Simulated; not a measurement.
# The series with 40 electrons, Zr to Fm⁶⁰⁺

The task here is to estimate one member of a computed series from the others.

Program: a radial shooting solver on a logarithmic mesh, Libxc functionals. Level of theory: Dirac Kohn-Sham, PBE, spin-unpolarised, spherical densities, finite nucleus; open shells fill j = l - 1/2 first. These are calculated values, not measurements, unless marked.

## The atom as given

| Quantity | Value |
| --- | --- |
| electrons | 40 |
| ions | Zr, Tc³⁺, Pd⁶⁺, In⁹⁺, Te¹²⁺, Cs¹⁵⁺, Ce¹⁸⁺, Pm²¹⁺, Gd²⁴⁺, Ho²⁷⁺, Yb³⁰⁺, Ta³³⁺, Os³⁶⁺, Au³⁹⁺, Pb⁴²⁺, At⁴⁵⁺, Ra⁴⁸⁺, Pa⁵¹⁺, Pu⁵⁴⁺, Bk⁵⁷⁺, Fm⁶⁰⁺ |
| configuration | NIST ground configuration of each |

The first run:

The run's settings:

```text
Z 40
configuration [Kr] 4d2 5s2
relativity Dirac
functional pbe,pbe
spin unpolarised
j_filling energy
nucleus finite rms 4.2694 fm
c 137.035999084
```

Steps of the session up to this table: Zr, [Kr] 4d2 5s2.

One table of the session follows, with a row left open; its other results are not shown here.

It belongs to the step «Zr, [Kr] 4d2 5s2». Radial moments (bohr):

| level | <r> | outermost maximum (interpolated) | 90 % within | nodes |
| --- | --- | --- | --- | --- |
| 3d3/2 | 0.4505 | 0.346 | 0.725 | 0 |
| 3d5/2 | ? | ? | ? | ? |
| 4s1/2 | 1.213 | 1.08 | 1.77 | 3 |
| 4p1/2 | 1.348 | 1.16 | 2.01 | 2 |
| 4p3/2 | 1.379 | 1.19 | 2.05 | 2 |
| 5s1/2 | 3.733 | 3.16 | 5.55 | 4 |
| 4d3/2 | 2.286 | 1.59 | 3.80 | 1 |
| 4d5/2 | 2.315 | 1.60 | 3.86 | 1 |

Q: Estimate the row for 3d5/2 from the others.

**Answer.** <r>: 0.4540; outermost maximum (interpolated): 0.349; 90 % within: 0.730; nodes: 0. In the column «<r>» it lies between 3d3/2 (0.4505) and 4s1/2 (1.213).

Time and hardware: 21 timed runs behind this needed 0.08 to 0.1 s of wall time each (median 0.09 s), on one thread (processor not recorded).
